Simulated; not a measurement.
# MgTl: response to strain, part 2 of 2

MgTl is deformed so: equal xx and yy strain of -2 %. What stress and forces result, by LAPW, PAW and all-electron datasets made for the crystal?

DFT LDA; a database cell (COD). «Crystal datasets» are all-electron PAW datasets made for this crystal. Earlier steps stand in the parts before.

## (5) Datasets made for this crystal

input.yaml reads:

```yaml
crystal:
  lattice:
    - [3.5623, 0.0, 0.0]
    - [0.0, 3.5623, 0.0]
    - [0.0, 0.0, 3.635]
  atoms:
    - { symbol: Mg, position: [0.0, 0.0, 0.0] }
    - { symbol: Tl, position: [0.5, 0.5, 0.5] }
kpoints:
  mp_grid: { grid: [9, 9, 9] }
scf:
  occupations: { method: fermi_dirac, width: 0.05 }
hamiltonian:
  xc: lda
  pseudopotentials: { kind: all_electron, datasets: crystal }
output:
  forces: true
  stress: true
  eigenvalues: true
  efg: { contact_densities: true }
```

Run with:

```
$ dft run input.yaml --threads 1 --pin off --max-ram 3072MiB --backend cpu --events-out ev --progress --plain --runs-dir out
```

Standard output:

```text
hamiltonian.pseudopotentials.datasets: crystal makes datasets for this crystal and solves the spheres of its atoms anew in each pass: cutoff 240.0 eV, the density's 960.0 eV; for an error of 0.50 meV an atom under PBE, 1.0 meV for the cell; an energy difference from a run of another recipe may be off by several times the error for the cell, under r2SCAN by more, where some 0.1 meV an atom stays at smaller errors; Mg in spheres of 1.376 Å, 2 of its electrons in bands; Tl in spheres of 1.376 Å, 13 of its electrons in bands
band count auto-derived: 14 (N_el = 15.0; filled up to band 8; 12 by the electrons, moments and atoms)
Tl: output.efg is read without spin–orbit coupling, which moves field gradients at and beside such atoms by some per cent and up to a factor of two; PAW files take it under magnetization.noncollinear and magnetization.spin_orbit
Engine: dft
Pseudopotentials: kind: all_electron
Pseudopotential: Mg, paw, valence charge 2, recommended cutoff 240 eV (normal), Koelling and Harmon's equation, gaussian nucleus
Pseudopotential: Tl, paw, valence charge 13, recommended cutoff 240 eV (normal), Koelling and Harmon's equation, gaussian nucleus
Functional definition: SPW92
  exchange = slater_x
  correlation = pw_c
Crystal: 2 atoms, lattice volume = 46.128 Å³
Basis set: ecut = 240 eV, 389 PW (Γ)
Bands: 14, of which v1, the nominal top of the filled ones, is band 8 counted from 1 (7 counted from 0)
Symmetry: 16 space group operations
Space group: P4/mmm (ITA 123), of the structure as read, at distance tolerance 3.6e-5 Å
k-points: 75 of 729
Non-local potential: Mg, projectors of the file, l = 0: 1, l = 1: 1
Non-local potential: Tl, projectors of the file, l = 0: 1, l = 1: 1, l = 2: 2
PAW form: soft (Blöchl's): semilocal exchange-correlation on the pseudo side does not see the compensation charge
PAW one-centre angular grid: Mg, 110 points (default); XC on its mesh's 2015 points in the sphere
PAW one-centre angular grid: Tl, 590 points (default); XC on its mesh's 1811 points in the sphere
Initial density: superposition of atomic densities (neutral atoms: chi_scale 0, normalization atom)
Initial wavefunctions: pseudopotential atomic-orbital guess
Functional: x = slater, c = lda
iter 1 solved again at ethr=2.67e-3 eV; its pass at ethr=1.00e-1 eV (dr2=4.00e-1 eV) is discarded
SCF iter   1: F=—  HF=-555908.527434 eV  |F-HF|=—  |Δ(HF+E_count)|=         —  Δρ=2.74e-2  dr2=3.92e-1  ethr=2.67e-3  ⟨swp⟩=3.6  Hψ=6561  notcnv=0
preconditioner: auto → none  [metal: Δε(μ)=0.008 eV  Ē_g=15.152 eV  σ=0.050 eV  W_gap=0.04  n_scr=6 (ndim 8)  ℏωp=21.2 eV  f_vac=0.005  D(μ)=0.77/eV (n_scr^D=2)  sad-step TF]
SCF iter   2: F=—  HF=-555908.428514 eV  |F-HF|=—  |Δ(HF+E_count)|=   9.89e-2  Δρ=1.65e-2  dr2=1.56e-1  ethr=2.61e-3  ⟨swp⟩=2.0  Hψ=2082  notcnv=0
iter 3 solved again at ethr=9.75e-6 eV; its pass at ethr=1.04e-3 eV (dr2=1.46e-3 eV) is discarded
SCF iter   3: F=—  HF=-555908.356574 eV  |F-HF|=—  |Δ(HF+E_count)|=   7.19e-2  Δρ=2.08e-3  dr2=1.44e-3  ethr=9.75e-6  ⟨swp⟩=2.4  Hψ=4713  notcnv=0  defer=2
SCF iter   4: F=—  HF=-555908.358598 eV  |F-HF|=—  |Δ(HF+E_count)|=   2.02e-3  Δρ=1.34e-3  dr2=7.30e-4  ethr=9.59e-6  ⟨swp⟩=3.0  Hψ=2100  notcnv=0  defer=1
SCF iter   5: F=—  HF=-555908.358865 eV  |F-HF|=—  |Δ(HF+E_count)|=   2.67e-4  Δρ=3.75e-4  dr2=1.33e-4  ethr=4.87e-6  ⟨swp⟩=3.1  Hψ=2755  notcnv=0  defer=3
SCF iter   6: F=—  HF=-555908.358786 eV  |F-HF|=—  |Δ(HF+E_count)|=   7.93e-5  Δρ=2.52e-5  dr2=3.19e-7  ethr=8.87e-7  ⟨swp⟩=3.0  Hψ=2103  notcnv=0  defer=1
SCF iter   7: F=—  HF=-555908.358785 eV  |F-HF|=—  |Δ(HF+E_count)|=   7.06e-7  Δρ=3.53e-6  dr2=2.23e-9  ethr=2.13e-9  ⟨swp⟩=3.0  Hψ=1820  notcnv=0
SCF iter   8: F=-555908.358785 eV  HF=-555908.358785 eV  |F-HF|=1.40e-9  |Δ(HF+E_count)|=   3.69e-8  Δρ=1.41e-6  dr2=1.44e-9  ethr=1.49e-11  ⟨swp⟩=3.0  Hψ=2190  notcnv=0
SCF 1 converged in 8 iterations: F = -555908.358784 eV  dr2 = 1.44e-9
  Residual-converged pass: ⟨swp⟩=1.2  Hψ=1062  notcnv=0  max |occ|·‖R‖ = 5.2e-6 eV (tolerance 5.3e-6 eV)  dr2=1.45e-9  dr2_onsite=1.20e-9  max |Δocc| = 2.6e-12
SCF converged after 8 iterations
Free energy (F): -555908.358784 eV
Harris-Foulkes:  -555908.358784 eV  (|F-HF|=1.40e-9)
Internal energy: -555908.352005 eV  (E = F + TS)
E sigma→0 (E₀):  -555908.355395 eV
Entropy (-TS):   -0.006779 eV (-3.390 meV/atom)
Past the cutoff: the bands carry plane waves up to 1.75 times it, of which those up to 1.5 times it add -0.000452 eV an atom, each by itself; the spheres take 0.000674 eV an atom off the energy for waves past 1.75 times it
By the cutoff:   a pressure is off by up to 0.010 GPa (1.2 times the spheres' own share and the shells' term, over an atom's volume, and 0.004 GPa: a bound that held against runs at twice the plane waves)
Past the cutoffs: a stress includes 0.0013 GPa for waves and charges beyond them, in addition to the slope of what the spheres take
In the spheres:  the bands' charges fall short by 2.1e-6 e at most (sound up to 1e-3)
Fermi energy:    12.703147 eV
--- Per-component energies (eV) ---
  The terms above E_closure are by the made datasets' own strengths, without shells solved beside the bands.
--- Forces (eV/Å), atoms counted from 1 ---
  atom   1  Mg    -0.00000000    -0.00000000     0.00000000
  atom   2  Tl     0.00000000    -0.00000000     0.00000000
  max |Σ_I F_I| component: 2.17e-29 eV/Å
--- Stress (GPa, compression-positive) ---
       -0.977734       0.000000       0.000000
        0.000000      -0.977734       0.000000
        0.000000       0.000000      -0.696788
  P = ⅓ Tr σ = -0.8841 GPa (-8.841 kbar)
--- PAW observables at the nuclei: V_zz in 10²¹ V/m², potentials from the cell's mean, atoms counted from 1 ---
  atom   1  Mg V_zz =    +0.050868   η = 0.0000   by run symmetry: allowed
            electrostatic potential = -1102.633459 V   contact ρ = 7721.511843 e/Å³
  atom   2  Tl V_zz =    -1.842031   η = 0.0000   by run symmetry: allowed
            electrostatic potential = -17126.205793 V   contact ρ = 15214705.426790 e/Å³
--- Band table (eV; the first three rows and the last of 75) ---
  k-point 0: bands = ["0.7988", "0.8270", "1.2070", "1.2070", "1.2194", "2.7725", "14.7842", "15.2431", "15.2431", "16.2504", "18.0188", "18.1784"]
  k-point 1: bands = ["0.8029", "0.8604", "1.1916", "1.1916", "1.2210", "2.9177", "13.1397", "15.4066", "15.4066", "17.0772", "18.2327", "19.1609"]
  k-point 2: bands = ["0.8134", "0.9396", "1.1530", "1.1530", "1.2251", "3.3563", "11.0258", "15.8779", "15.8779", "17.5842", "18.3865", "21.7290"]
  k-point 74: bands = ["0.8664", "0.8814", "0.8843", "1.4043", "1.4242", "8.5978", "12.1468", "12.2212", "12.2691", "14.4519", "15.0465", "15.1274"]
```

Run time: 8.1 s. Hardware: 1 thread of Arm Neoverse V1, shared host; peak memory 0.42 GiB.

In short: pressure -0.88 GPa; no gap; Vzz Mg1 0.05 (η = 0.00), Tl2 -1.84 (η = 0.00) (10²¹ V/m²).

## (6) Stress and forces compared

Stress (GPa, compression positive):

```tsv
method	xx	yy	zz	yz	xz	xy
LAPW	-0.98	-0.98	-0.70	0.00	0.00	0.00
PAW	-0.99	-0.99	-0.71	0.00	0.00	0.00
crystal datasets	-0.98	-0.98	-0.70	0.00	0.00	0.00
```

| method | pressure (GPa) | Vzz Mg1 (10²¹ V/m²) | Vzz Tl2 (10²¹ V/m²) | SCF cycles, all passes |
| --- | --- | --- | --- | --- |
| LAPW | -0.88 | – | – | 10 |
| PAW | -0.90 | 0.05 | -1.83 | 7 |
| crystal datasets | -0.88 | 0.05 | -1.84 | 8 |

## (7) Results

The summary covers parts 1 to 2.

```
                                 quantity                                              value
                                 pressure  LAPW -0.88, PAW -0.90, crystal datasets -0.88 GPa
largest shear or deviatoric stress (LAPW)                                           0.19 GPa
```

The largest part of the stress beyond the pressure is 0.19 GPa in size, in the zz component; the atoms are carried along and not relaxed. No run of the undeformed cell stands beside it, so the pressure holds what the given cell had before the change. PAW: stress within 0.02 GPa of LAPW. Crystal datasets: stress within 0.01 GPa of LAPW. Spin-orbit coupling is left out, though the cell holds Tl; in elements this heavy it can shift bands and gaps by tenths of an eV.
